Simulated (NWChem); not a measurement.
# CBr2F2 (dibromodifluoromethane) at wB97X/cc-pVDZ

We compute energy and gradient of CBr2F2 (dibromodifluoromethane). 

The calculation is run with NWChem 7.3.0.

### 1 The system as given

CBr2F2: 5 atoms, total charge 0, spin state singlet. SMILES: `FC(F)(Br)Br`. Geometry: relaxed at PBE0-D4/def2-TZVP.

Bond lengths: F1–C2 1.324 Å, C2–F3 1.324 Å, C2–Br4 1.933 Å, C2–Br5 1.933 Å. Angles: F1–C2–F3 108.1°, F1–C2–Br4 109.2°, F1–C2–Br5 109.2°, F3–C2–Br4 109.2°, F3–C2–Br5 109.2°, Br4–C2–Br5 111.7°.

### 2 Energy and gradient at wB97X/cc-pVDZ

Input file job.nw:

```
start job
memory 2200 mb

geometry units bohr noautosym nocenter noautoz
   F  -1.83379023 -0.21429494  1.86383688
   C   0.00907069 -0.16554001  0.17177610
   F   1.72872146 -1.85457722  0.84395169
   Br -1.34038274 -1.06051430 -3.10311927
   Br  1.53067816  3.15565366  0.14550891
end

basis spherical bse
   * library cc-pVDZ
end

dft
   xc wb97x
   grid fine
   convergence energy 1e-08
   maxiter 100
   mulliken
   noprint "final vectors analysis"
end

task dft gradient
```

Command:

```sh
$ nwchem job.nw > job.out
```

Q: Predict the results. Wanted: total energy; dipole moment; largest force on an atom.

Answer, from the run:

Level: wB97X/cc-pVDZ.

| quantity | value |
| --- | --- |
| total energy | -5386.04276 Eh |
| dipole moment | 0.39 D |
| largest force on an atom | 0.375 eV/Å |

What this shows: Mulliken charges run from -0.11 on F1 to +0.19 on C2; they depend strongly on the basis. The largest force is 0.38 eV/Å: the shape isn't a stationary point for this species at this level. Experiment gives 0.66 D for the dipole moment (NIST CCCBDB), so the computed value is 0.27 D (41 %) too low.

**Sources of the measured values.**

From NIST CCCBDB, for the gas: dipole moment 0.66 D.

Run time: the NWChem run behind this (5 atoms in its input) needed 4.3 min of wall time on one thread of Intel Xeon Platinum 8488C (Sapphire Rapids). The host was shared with other jobs.
